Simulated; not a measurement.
# AsF (quintet): correlated methods under varied settings

Aim: run AsF (quintet) at one geometry under a spread of methods and options, and see what each costs and gives.

Program: an electronic-structure code, Gaussian basis. Level of theory: the settings change from run to run. These are calculated values, not measurements.

16 further runs of the same task are left out: 7 that didn't finish, 9 set aside as unsound or not needed. Runs told in other sessions of the task aren't counted.

### 1 The system

The geometry is a PBE0/def2-TZVP stationary point (not a proven minimum) of the parent state, kept for this charge and spin. No spin-orbit coupling is included. The filled d shell of As may be among the frozen orbitals whatever the setting's name suggests.

2 atoms, charge 0, spin multiplicity 5.

Atoms are counted from 1 here; the program's logs count them from 0.

Bond lengths: F1–As2 1.741 Å.

### 2 MP2 on UHF/def2-SVP

in.yaml reads:

```yaml
crystal:
  periodic: [false, false, false]
  atoms:
    - {symbol: F, position_ang: [0.000000, 0.000000, 0.000000]}
    - {symbol: As, position_ang: [0.000000, 0.000000, 1.741200]}
basis:
  gaussian: {orbitals: def2-SVP}
magnetization: {spin_polarized: true, initial_magnetization: 4}
correlation: {method: mp2, electrons: valence}
output: {forces: true}
```

The run is started by

```bash
dft run in.yaml --threads 1 --pin off --events-out ev --progress --plain --max-ram 2393MiB
```

What it wrote:

```text
Functional definition: HF
  name "HF"
  cite "Fock, Z. Phys. 61, 126 (1930) doi:10.1007/BF01340294"
  parent pbe
  exchange = exact_x
  correlation = 0
444 factors; integrals over basis functions are off by at most 7.2e-4 eV
mean field evaluation 1: about -63483.7532 eV, gradient 1.0e1 eV
mean field evaluation 2: about -63483.9065 eV, gradient 1.0e1 eV
mean field evaluation 4: about -63485.1299 eV, gradient 2.6e0 eV
mean field evaluation 8: about -63485.2398 eV, gradient 3.7e-1 eV
mean field evaluation 16: about -63485.2462 eV, gradient 6.1e-6 eV
mean field evaluation 32: about -63484.2307 eV, gradient 2.6e-1 eV
mean field evaluation 64: about -63484.2621 eV, gradient 2.8e0 eV
mean field -63485.24624238 eV, -2333.0397675620 hartree, gradient 6.1e-6 eV, S^2 6.014303; 6 other end points of the search recorded, 0 dependent functions left out
10 core orbitals not correlated: weight in the atoms' cores, before any rotation towards them, 1.000 or more for the frozen orbitals, at most 0.000 for the correlated occupied ones
reference -63485.24624238 eV, -2333.0397675620 hartree; 13, 9 occupied and 23, 27 virtual orbitals, 444 factors
second order -9.54311388 eV of doubles, -0.00000000 eV of singles
the calculation of the forces begins
Total energy: -63494.78935626 eV, -2333.3904705286 hartree
Atom 0 at     0.000000     0.000000     0.000000 Å, force     0.000000     0.000000    -6.161440 eV/Å
Atom 1 at     0.000000     0.000000     1.741200 Å, force    -0.000000    -0.000000     6.161440 eV/Å
Dipole moment:     0.000000     0.000000     0.312750 e Å
```

Wall time 2.2 s (1 thread of Arm Neoverse V1, shared host).

From the report: ⟨S²⟩ of the determinant 6.014 (pure quintet: 6.00).

### 3 CCSD(T)/cc-pVDZ

in.yaml reads:

```yaml
crystal:
  periodic: [false, false, false]
  atoms:
    - {symbol: F, position_ang: [0.000000, 0.000000, 0.000000]}
    - {symbol: As, position_ang: [0.000000, 0.000000, 1.741200]}
basis:
  gaussian: {orbitals: cc-pVDZ}
magnetization: {spin_polarized: true, initial_magnetization: 4}
hamiltonian: {xc: {name: PBE0}, pseudopotentials: {relativity: scalar}}
correlation: {method: ccsd_t, electrons: outside_noble_gas}
output: {forces: true}
```

Launched as before.

What it wrote:

```text
Functional definition: PBE0
  name "PBE0"
  cite "Adamo & Barone, J. Chem. Phys. 110, 6158 (1999) doi:10.1063/1.478522"
  cite "Perdew, Burke & Ernzerhof, Phys. Rev. Lett. 77, 3865 (1996) doi:10.1103/PhysRevLett.77.3865"
  parent pbe
  parameter a = 0.25
  parameter kappa = 0.804
  parameter beta = 0.06672455060314922
  exchange = (1 - a)*pbe_x(kappa = kappa, mu = beta*pi^2/3) + a*exact_x
  correlation = pbe_c(beta = beta)
458 factors; integrals over basis functions are off by at most 8.4e-4 eV
mean field evaluation 1: about -64069.1170 eV, gradient 5.5e0 eV
mean field evaluation 2: about -64069.1553 eV, gradient 5.5e0 eV
mean field evaluation 4: about -64069.4651 eV, gradient 2.6e0 eV
mean field evaluation 8: about -64069.4963 eV, gradient 3.1e-2 eV
mean field evaluation 16: about -64069.4963 eV, gradient 1.6e-6 eV
mean field -64069.49627606 eV, -2354.5105602810 hartree, gradient 1.6e-6 eV, S^2 6.003228; 2 other end points of the search recorded, 0 dependent functions left out
15 core orbitals not correlated: weight in the atoms' cores, before any rotation towards them, 0.996 or more for the frozen orbitals, at most 0.003 for the correlated occupied ones
reference -64024.15726584 eV, -2352.8443823872 hartree; 8, 4 occupied and 18, 22 virtual orbitals, 458 factors
second order -6.57168374 eV of doubles, -0.21254185 eV of singles
cycle   1  -6.68804430 eV  change    9.2e-2 eV  update   6.9e-2
cycle   2  -6.86238672 eV  change   -1.7e-1 eV  update   2.2e-2
cycle   3  -6.90044636 eV  change   -3.8e-2 eV  update   7.7e-3
cycle   4  -6.90147752 eV  change   -1.0e-3 eV  update   3.1e-3
cycle   5  -6.90092109 eV  change    5.6e-4 eV  update   1.7e-3
cycle   6  -6.90009546 eV  change    8.3e-4 eV  update   6.9e-4
cycle   7  -6.90003164 eV  change    6.4e-5 eV  update   2.1e-4
cycle   8  -6.90008041 eV  change   -4.9e-5 eV  update   6.7e-5
cycle   9  -6.90007644 eV  change    4.0e-6 eV  update   2.7e-5
cycle  10  -6.90007728 eV  change   -8.3e-7 eV  update   1.1e-5
cycle  11  -6.90008072 eV  change   -3.4e-6 eV  update   3.8e-6
cycle  12  -6.90008010 eV  change    6.2e-7 eV  update   1.1e-6
cycle  13  -6.90008041 eV  change   -3.1e-7 eV  update   4.0e-7
perturbative correction -0.13873479 eV, -0.0050984094 hartree
the calculation of the forces begins
Total energy: -64031.19608104 eV, -2353.1030540748 hartree
Relativity: scalar
Atom 0 at     0.000000     0.000000     0.000000 Å, force    -0.000000     0.000000    -8.388460 eV/Å
Atom 1 at     0.000000     0.000000     1.741200 Å, force    -0.000000     0.000000     8.388460 eV/Å
Dipole moment:     0.000000     0.000000     0.160642 e Å
```

It took 4.1 s on 1 thread of Arm Neoverse V1, shared host.

From the report: ⟨S²⟩ of the determinant 6.003 (pure quintet: 6.00); correlation -7.0388 eV; T1 0.013; largest double amplitude 0.05. The orbitals are Kohn-Sham ones, so correlation energy and T1 don't compare with those on Hartree-Fock orbitals.

### 4 CASSCF(12,9)/cc-pVDZ

in.yaml reads:

```yaml
crystal:
  periodic: [false, false, false]
  atoms:
    - {symbol: F, position_ang: [0.000000, 0.000000, 0.000000]}
    - {symbol: As, position_ang: [0.000000, 0.000000, 1.741200]}
basis:
  gaussian: {orbitals: cc-pVDZ}
magnetization: {spin_polarized: false, initial_magnetization: 4}
correlation: {active_space: {window: {electrons: 12, orbitals: 9}}}
scf: {lower_state_search: light}
output: {forces: true}
```

Launched as before.

What it wrote:

```text
Functional definition: HF
  name "HF"
  cite "Fock, Z. Phys. 61, 126 (1930) doi:10.1007/BF01340294"
  parent pbe
  exchange = exact_x
  correlation = 0
458 factors; integrals over basis functions are off by at most 8.4e-4 eV
mean field evaluation 1: about -63492.7137 eV, gradient 1.6e1 eV
mean field evaluation 2: about -63492.8532 eV, gradient 1.6e1 eV
mean field evaluation 4: about -63494.1208 eV, gradient 2.1e0 eV
mean field evaluation 8: about -63494.1452 eV, gradient 2.4e-1 eV
mean field evaluation 16: about -63494.1462 eV, gradient 8.4e-6 eV
mean field evaluation 32: about -63493.5233 eV, gradient 1.9e0 eV
mean field -63494.14624759 eV, -2333.3668367208 hartree, gradient 8.4e-6 eV, S^2 6.000000; 5 other end points of the search recorded, 0 dependent functions left out
reference -63494.14624759 eV, -2333.3668367208 hartree; 23, 19 occupied and 18, 22 virtual orbitals, 458 factors
state -63494.94743343 eV, -2333.3962797575 hartree
the orbitals are reached from a further start. From the first start the search ends at -63494.92931305 eV, -2333.3956138456 hartree
the calculation of the forces begins
Total energy: -63494.94743343 eV, -2333.3962797575 hartree
Atom 0 at     0.000000     0.000000     0.000000 Å, force     0.000000    -0.000000    -7.796030 eV/Å
Atom 1 at     0.000000     0.000000     1.741200 Å, force    -0.000000     0.000000     7.796030 eV/Å
Dipole moment:     0.000000     0.000000     0.244778 e Å
```

It took 8 s on 1 thread of Arm Neoverse V1, shared host.

From the report: 1,134 determinants; active occupations 2.00, 2.00, 2.00, 1.98, 1.01, 1.00, 1.00, 1.00, 0.01.

### 5 CCSD(T) on ROHF/6-31G*

in.yaml reads:

```yaml
crystal:
  periodic: [false, false, false]
  atoms:
    - {symbol: F, position_ang: [0.000000, 0.000000, 0.000000]}
    - {symbol: As, position_ang: [0.000000, 0.000000, 1.741200]}
basis:
  gaussian: {orbitals: "6-31G*", point_charges: [{charge: 1.00, position_ang: [2.806, 0.735, -0.276]}]}
magnetization: {spin_polarized: false, initial_magnetization: 4}
correlation: {method: ccsd_t, electrons: outside_noble_gas}
output: {forces: true}
```

Same command.

What it wrote:

```text
Functional definition: HF
  name "HF"
  cite "Fock, Z. Phys. 61, 126 (1930) doi:10.1007/BF01340294"
  parent pbe
  exchange = exact_x
  correlation = 0
456 factors; integrals over basis functions are off by at most 6.2e-4 eV
mean field evaluation 1: about -63485.6201 eV, gradient 1.8e1 eV
mean field evaluation 2: about -63485.6692 eV, gradient 1.8e1 eV
mean field evaluation 4: about -63487.2130 eV, gradient 2.1e0 eV
mean field evaluation 8: about -63487.2369 eV, gradient 3.9e-1 eV
mean field evaluation 16: about -63485.6201 eV, gradient 1.8e1 eV
mean field evaluation 32: about -63486.1107 eV, gradient 8.6e-1 eV
mean field evaluation 64: about -63486.0746 eV, gradient 6.3e-1 eV
mean field evaluation 96: about -63480.6788 eV, gradient 5.3e-1 eV
mean field evaluation 128: about -63485.8608 eV, gradient 1.1e1 eV
mean field evaluation 160: about -63485.9345 eV, gradient 7.2e-1 eV
mean field evaluation 192: about -63487.2378 eV, gradient 6.4e-4 eV
mean field evaluation 224: about -63485.8950 eV, gradient 9.1e-3 eV
mean field evaluation 256: about -63478.7835 eV, gradient 1.2e0 eV
mean field evaluation 288: about -63478.2742 eV, gradient 1.0e-1 eV
mean field -63487.23777453 eV, -2333.1129550188 hartree, gradient 2.9e-6 eV, S^2 6.000000; 6 other end points of the search recorded, 0 dependent functions left out
mean field evaluation 320: about -63486.1619 eV, gradient 2.6e0 eV
determinant -63487.23777453 eV, -2333.1129550188 hartree, with singles and doubles -63493.64705764 eV, -2333.3484918287 hartree
determinant -63486.07617999 eV, -2333.0702672065 hartree, with singles and doubles -63491.92731779 eV, -2333.2852925548 hartree
determinant -63485.89497145 eV, -2333.0636079155 hartree, with singles and doubles -63491.76554094 eV, -2333.2793473651 hartree
15 core orbitals not correlated: weight in the atoms' cores, before any rotation towards them, 0.998 or more for the frozen orbitals, at most 0.002 for the correlated occupied ones
reference -63487.23777453 eV, -2333.1129550188 hartree; 8, 4 occupied and 27, 31 virtual orbitals, 456 factors
second order -6.09023758 eV of doubles, -0.13284868 eV of singles
cycle   1  -6.41401412 eV  change   -6.6e-2 eV  update   1.4e-2
cycle   2  -6.42232431 eV  change   -8.3e-3 eV  update   3.9e-3
cycle   3  -6.42359906 eV  change   -1.3e-3 eV  update   2.1e-3
cycle   4  -6.42454842 eV  change   -9.5e-4 eV  update   8.3e-4
cycle   5  -6.42477239 eV  change   -2.2e-4 eV  update   5.1e-4
cycle   6  -6.42498624 eV  change   -2.1e-4 eV  update   3.5e-4
cycle   7  -6.42499406 eV  change   -7.8e-6 eV  update   2.4e-4
cycle   8  -6.42497935 eV  change    1.5e-5 eV  update   1.6e-4
cycle   9  -6.42492805 eV  change    5.1e-5 eV  update   6.6e-5
cycle  10  -6.42493402 eV  change   -6.0e-6 eV  update   2.7e-5
cycle  11  -6.42493604 eV  change   -2.0e-6 eV  update   1.2e-5
cycle  12  -6.42493634 eV  change   -2.9e-7 eV  update   4.8e-6
cycle  13  -6.42493766 eV  change   -1.3e-6 eV  update   1.6e-6
cycle  14  -6.42493757 eV  change    8.6e-8 eV  update   5.7e-7
perturbative correction -0.13620409 eV, -0.0050054078 hartree
the calculation of the forces begins
mean field evaluation 352: about -63487.2378 eV, gradient 2.9e-6 eV
Total energy: -63493.79891619 eV, -2333.3540725273 hartree
Atom 0 at     0.000000     0.000000     0.000000 Å, force     0.335402     0.087855    -6.924610 eV/Å
Atom 1 at     0.000000     0.000000     1.741200 Å, force    -0.046092    -0.012073     6.924755 eV/Å
Dipole moment:    -0.164079    -0.042979     0.363698 e Å
```

Run time: 7.5 s. Hardware: 1 thread of Arm Neoverse V1, shared host.

From the report: correlation -6.5611 eV; T1 0.022; largest double amplitude 0.04.

(Part 1 of 2 ends here.)
